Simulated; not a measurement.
# Se on a Si site in Si, part 3 of 3

A defect calculation: Se on a Si site in Si, supercell of 32 sites.

DFT PBE, scalar-relativistic, plane waves, PAW.

### 9 Relaxation at the host's cell

input.yaml reads:

```yaml
crystal:
  lattice:
    - [5.4700937543, 5.4700937543, -5.4700937543]
    - [-5.4700937543, 5.4700937543, 5.4700937543]
    - [5.4700937543, -5.4700937543, 5.4700937543]
  atoms:
    - { symbol: Se, position: [0.5, 0.75, 1.0] }
    - { symbol: Si, position: [0.25, 0.75, 0.25] }
    - { symbol: Si, position: [0.0, 0.75, 0.5] }
    - { symbol: Si, position: [0.5, 1.0, 0.75] }
    - { symbol: Si, position: [0.75, 0.75, 0.75] }
    - { symbol: Si, position: [0.25, 1.0, 1.0] }
    - { symbol: Si, position: [0.0, 0.0, 0.25] }
    - { symbol: Si, position: [0.5, 0.25, 0.5] }
    - { symbol: Si, position: [0.75, 0.0, 0.5] }
    - { symbol: Si, position: [0.25, 0.25, 0.75] }
    - { symbol: Si, position: [0.0, 0.25, 0.0] }
    - { symbol: Si, position: [0.5, 0.5, 0.25] }
    - { symbol: Si, position: [0.75, 0.25, 0.25] }
    - { symbol: Si, position: [0.25, 0.5, 0.5] }
    - { symbol: Si, position: [0.0, 0.5, 0.75] }
    - { symbol: Si, position: [0.75, 0.5, 0.0] }
    - { symbol: Si, position: [0.25, 0.5, 0.75] }
    - { symbol: Si, position: [0.0, 0.5, 0.0] }
    - { symbol: Si, position: [0.75, 0.5, 0.25] }
    - { symbol: Si, position: [0.25, 0.75, 0.5] }
    - { symbol: Si, position: [0.5, 0.5, 0.5] }
    - { symbol: Si, position: [0.0, 0.75, 0.75] }
    - { symbol: Si, position: [0.75, 0.75, 0.0] }
    - { symbol: Si, position: [0.25, 0.0, 0.25] }
    - { symbol: Si, position: [0.5, 0.75, 0.25] }
    - { symbol: Si, position: [0.0, 0.0, 0.5] }
    - { symbol: Si, position: [0.75, 0.0, 0.75] }
    - { symbol: Si, position: [0.25, 0.25, 0.0] }
    - { symbol: Si, position: [0.5, 0.0, 0.0] }
    - { symbol: Si, position: [0.0, 0.25, 0.25] }
    - { symbol: Si, position: [0.75, 0.25, 0.5] }
    - { symbol: Si, position: [0.5, 0.25, 0.75] }
  host:
    lattice:
      - [0.0, 2.7350468771, 2.7350468771]
      - [2.7350468771, 0.0, 2.7350468771]
      - [2.7350468771, 2.7350468771, 0.0]
    atoms:
      - { symbol: Si, position: [0.75, 0.75, 0.75] }
      - { symbol: Si, position: [0.5, 0.5, 0.5] }
basis:
  ecutwfc: 420
  xc_grid: 2
kpoints:
  mp_grid: { grid: [2, 2, 2], shift: [0.5, 0.5, 0.5] }
hamiltonian:
  xc: pbe
scf:
  occupations: { method: gaussian, width: 0.01 }
output:
  forces: true
  stress: false
  eigenvalues: true
  charged_corrections:
    defect_position: [0.5, 0.75, 1.0]
    epsilon: [[12.9823, 0.0, 0.0], [0.0, 12.9823, 0.0], [0.0, 0.0, 12.9823]]
relax:
  adjacent_minimum: "off"
  f_tol: 0.025
  max_steps: 1
```

The run is started by

```bash
$ dft run input.yaml --threads 4 --pin off --max-ram 8192MiB --backend cpu --events-out ev --progress --plain --runs-dir out
```

Output:

```text
Warning: RAYON_NUM_THREADS=4 ignored (pool sized by the plan → 4); use --threads N
Engine: dft, x86_64-unknown-linux-gnu
Pseudopotentials: kind: paw
Pseudopotential: Se, paw, valence charge 16, recommended cutoff 420 eV (normal), Se.paw
Pseudopotential: Si, paw, valence charge 4, recommended cutoff 420 eV (normal), Si.paw
Functional definition: PBE
  parameter kappa = 0.804
  parameter beta = 0.06672455060314922
  exchange = pbe_x(kappa = kappa, mu = beta*pi^2/3)
  correlation = pbe_c(beta = beta)
Crystal: 32 atoms, lattice volume = 654.703 Å³
Basis set: ecut = 420 eV, 12839 PW (Γ), exchange–correlation on 128×128×128 points (8 copies of the dense FFT grid, shifted against one another)
Bands: 102, of which v1, the nominal top of the filled ones, is band 70 counted from 1 (69 counted from 0)
Symmetry: 24 space group operations
Space group: I-43m (ITA 217), of the structure as read, at distance tolerance 8.7e-5 Å
k-points: 2 of 8 (time reversal used)
Non-local potential: Se, projectors of the file, l = 0: 2, l = 1: 2, l = 2: 3, l = 3: 1
Non-local potential: Si, projectors of the file, l = 0: 2, l = 1: 2, l = 2: 2
PAW form: soft (Blöchl's): semilocal exchange-correlation on the pseudo side does not see the compensation charge
PAW one-centre angular grid: Se, 590 points (default); XC on 64 Gauss nodes
PAW one-centre angular grid: Si, 110 points (default); XC on 64 Gauss nodes
Initial density: superposition of atomic densities (neutral atoms: chi_scale 0, normalization atom), corrected by the library's trained network
Initial wavefunctions: pseudopotential atomic-orbital guess
Functional: x = pbe(κ = 0.804, μ = 0.2195149727645171), c = pbe(β = 0.06672455060314922)
SCF iter   1: F=—  HF=-25177.536614 eV  |F-HF|=—  |Δ(HF+E_count)|=         —  Δρ=2.34e-3  dr2=5.00e-2  ethr=1.77e-3  ⟨swp⟩=6.5  Hψ=976  notcnv=0  defer=27
preconditioner: auto → Resta (q_TF=auto, 2.110 Å⁻¹)  ε∞=5.3  [insulator: Δε(μ)=0.585 eV  Ē_g=7.948 eV  σ=0.010 eV  W_gap=1.00  n_scr=86 (ndim 8)  ℏωp=16.5 eV  f_vac=0.000  D(μ)=0.00/eV (n_scr^D=0)  ε∞_Penn≈5.3]
SCF iter   2: F=—  HF=-25177.533214 eV  |F-HF|=—  |Δ(HF+E_count)|=   3.40e-3  Δρ=1.17e-3  dr2=1.08e-2  ethr=3.57e-5  ⟨swp⟩=4.0  Hψ=384  notcnv=0  defer=54
SCF iter   3: F=—  HF=-25177.532773 eV  |F-HF|=—  |Δ(HF+E_count)|=   4.40e-4  Δρ=2.88e-4  dr2=7.81e-4  ethr=7.69e-6  ⟨swp⟩=2.0  Hψ=300  notcnv=0  defer=54
SCF iter   4: F=—  HF=-25177.532773 eV  |F-HF|=—  |Δ(HF+E_count)|=   7.98e-7  Δρ=9.04e-5  dr2=9.02e-5  ethr=5.58e-7  ⟨swp⟩=2.0  Hψ=300  notcnv=0  defer=54
SCF iter   5: F=—  HF=-25177.532441 eV  |F-HF|=—  |Δ(HF+E_count)|=   3.32e-4  Δρ=3.41e-5  dr2=7.79e-6  ethr=6.44e-8  ⟨swp⟩=2.0  Hψ=290  notcnv=0  defer=54
SCF iter   6: F=—  HF=-25177.532452 eV  |F-HF|=—  |Δ(HF+E_count)|=   1.07e-5  Δρ=8.24e-6  dr2=5.00e-7  ethr=5.57e-9  ⟨swp⟩=2.0  Hψ=290  notcnv=0  defer=54
SCF iter   7: F=-25177.532452 eV  HF=-25177.532452 eV  |F-HF|=8.26e-9  |Δ(HF+E_count)|=   8.55e-7  Δρ=1.19e-6  dr2=1.49e-8  ethr=7.14e-11  ⟨swp⟩=15.0  Hψ=1213  notcnv=0
SCF 1 converged in 7 iterations: F = -25177.532452 eV  dr2 = 1.49e-8
relax step   1: F+E_penalty+E_count = -25177.53245242 eV  Δ(F+E_penalty+E_count) = +0.000e0 eV  max|allowed force component| = 1.003e0 eV/Å  Δτ_max = 0.0000 Å  (7 SCF iters, accepted)
Step failed. What follows is not a result of the run: it is the report of the last solve that finished, which converged after 7 SCF iterations.
Free energy (F): -25177.532452 eV
Harris-Foulkes:  -25177.532452 eV  (|F-HF|=8.26e-9)
Internal energy: -25177.532452 eV  (E = F + TS)
E sigma→0 (E₀):  -25177.532452 eV
Fermi energy:    6.939597 eV
--- Per-component energies (eV) ---
  E_band       = -299.741833
  E_kinetic    = 1361.291860
  E_local      = -4475.049467  (includes V_loc(G=0)·N_el)
  E_nonlocal   = 205.825927
  E_hartree    = 2003.804439
  E_xc         = -1811.611774
  E_vxc        = -1542.763643  (∫ρ·V_xc dr)
  E_paw        = -17806.077763  (= ΣΔE_a)
  E_vpaw       = 143.345153  (= ΣTr[D̂ρ^β])
  E_aug_tail   = -0.000458  (compensation charges beyond the density's cutoff)
  E_ewald      = -4655.715217
  E_smearing   = -0.000000  (= −TS)
  E_closure    = -0.000000  (closes the sum)
  Σ components = -25177.532452   (vs F -25177.532452, Δ=0.00e0)
--- Forces (eV/Å), atoms counted from 1 ---
  atom   1  Se    -0.00000000     0.00000000     0.00000000
  atom   2  Si    -0.16354902     0.06183527    -0.06183527
  atom   3  Si     0.00000000    -0.00000000    -0.00000000
  atom   4  Si     0.06183527    -0.06183527    -0.16354902
  atom   5  Si    -0.16354902    -0.06183527     0.06183527
  atom   6  Si     0.06183527    -0.16354902    -0.06183527
  atom   7  Si    -0.06183527    -0.06183527     0.16354902
  atom   8  Si    -0.00000000     0.00000000     0.00000000
  atom   9  Si    -0.06183527     0.16354902    -0.06183527
  atom  10  Si     0.16354902     0.06183527     0.06183527
  atom  11  Si    -0.00000000     0.00000000     0.00000000
  atom  12  Si    -0.06183527     0.06183527    -0.16354902
  atom  13  Si     0.16354902    -0.06183527    -0.06183527
  atom  14  Si     0.06183527     0.16354902     0.06183527
  atom  15  Si     0.06183527     0.06183527     0.16354902
  atom  16  Si    -0.06183527    -0.16354902     0.06183527
  atom  17  Si    -1.00294676    -1.00294676    -1.00294676
  atom  18  Si    -0.02689363     0.10588255     0.02689363
  atom  19  Si    -0.10588255    -0.02689363    -0.02689363
  atom  20  Si     0.10588255     0.02689363    -0.02689363
  atom  21  Si    -0.02689363     0.02689363     0.10588255
  atom  22  Si     0.10588255    -0.02689363     0.02689363
  atom  23  Si     1.00294676     1.00294676    -1.00294676
  atom  24  Si    -0.02689363    -0.02689363    -0.10588255
  atom  25  Si     1.00294676    -1.00294676     1.00294676
  atom  26  Si    -0.10588255     0.02689363     0.02689363
  atom  27  Si    -0.02689363    -0.10588255    -0.02689363
  atom  28  Si     0.02689363     0.10588255    -0.02689363
  atom  29  Si    -1.00294676     1.00294676     1.00294676
  atom  30  Si     0.02689363    -0.10588255     0.02689363
  atom  31  Si     0.02689363     0.02689363    -0.10588255
  atom  32  Si     0.02689363    -0.02689363     0.10588255
  max |Σ_I F_I| component: 5.24e-16 eV/Å
--- Band table (eV) ---
[... 2 lines left out ...]
End of that report.
Error: geometry relaxation did not converge after 1 steps: max|allowed force component| = 1.00e0 eV/Å (threshold 2.5e-2). Raise `relax.max_steps` over both its present limit and 1, loosen `relax.f_tol`, or start from a geometry closer to equilibrium. Where this run's directory can be resumed (`checkpoint.write`), a resume goes on for up to `relax.max_steps` more
```

It took 42 s on 4 threads of Intel Xeon at 2.10GHz (Emerald Rapids), shared host; peak memory 1 GiB.

After 1 steps the program gave up without meeting its thresholds.

### 10 Summary of results

What follows sums up all 3 parts. Changes of volume or cell count from the first structure of part 1.

| quantity | value |
| --- | --- |
| relaxed cell (conventional) | a = 5.470 Å, b = 5.470 Å, c = 5.470 Å, α = 90.00°, β = 90.00°, γ = 90.00° |
| space group (0.01 Å) | Fd-3m (No. 227) |
| volume | 20.46 Å³/atom |
| charge 0 | not converged |
| step 4, run with ecutwfc 44.1 Ry, mp_grid.grid [12, 12, 12] (against step 3) | -2.1 meV/atom; the gap on the mesh goes from 0.65 to 0.61 eV |

**Reading.** The relaxed volume is 1.5 % larger than at the start. The neutral defect did not converge, so no formation energy follows.

The gaps are Kohn-Sham values of a semilocal functional, not quasiparticle or optical gaps. Such gaps usually fall short of the measured ones.
